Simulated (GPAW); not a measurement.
Crystal: Mg3GaO4.

```
CELL_PARAMETERS angstrom
4.36349 0.00000 0.00000
0.00000 4.36349 0.00000
0.00000 0.00000 4.36349
ATOMIC_POSITIONS crystal
Ga 0.00000 0.00000 0.00000
Mg 0.50000 0.50000 0.00000
Mg 0.50000 0.00000 0.50000
Mg 0.00000 0.50000 0.50000
O 0.00000 0.50000 0.00000
O 0.00000 0.00000 0.50000
O 0.50000 0.50000 0.50000
O 0.50000 0.00000 0.00000
```

The cell comes from a database or a generator and needn't be the stable form of this composition.

```yaml
Program: GPAW 26.7.0
Task: relaxation of cell and atoms
Functional: PBEsol
Potentials_or_basis: PAW data sets generated in the run's folder for this functional
Cutoff: 800 eV
Basis: pw
k_mesh: 5 × 5 × 5
Occupations: fermi-dirac, width 0.05 eV
Spin: no spin polarisation
```

At the start: pressure -4.1 GPa; volume 10.39 Å³/atom.

How do energy, volume and symmetry change on relaxing?

Over 3 steps the energy falls by 3.5 meV/atom and the volume is 10.09 Å³/atom (-2.8 %); space group Pm-3m (No. 221, to 0.05 Å).

Step by step:
```
step  energy change (eV)  largest force (eV/Å)  pressure (GPa)  volume (Å³)
   1              0.0000                0.0000           -4.14        83.08
   2             -0.0029                0.0000           -3.93        82.96
   3             -0.0280                0.0000            0.14        80.74
```

Final structure:
```
Ga Mg O
1.0
     4.32212    0.00000    0.00000
     0.00000    4.32212    0.00000
     0.00000    0.00000    4.32212
Ga Mg O
1 3 4
Direct
  0.00000 0.00000 0.00000
  0.50000 0.50000 0.00000
  0.50000 0.00000 0.50000
  0.00000 0.50000 0.50000
  0.00000 0.50000 0.00000
  0.00000 0.00000 0.50000
  0.50000 0.50000 0.50000
  0.50000 0.00000 0.00000
```

Caveat: the data sets keep Ga 3d, Li 1s and Be 1s frozen, and some such compounds lay over 1.5 % in volume off other programs; the real-space grid changes only in steps as the cell moves; an odd number of electrons without spin polarisation forces a metal; a magnetic or distorted state may lie lower.

Time and hardware: the PBEsol cell relaxation behind this (8 atoms in its input) took 96 s of wall time on one thread of Arm Neoverse V2. The host was shared with other jobs, which can slow a run.
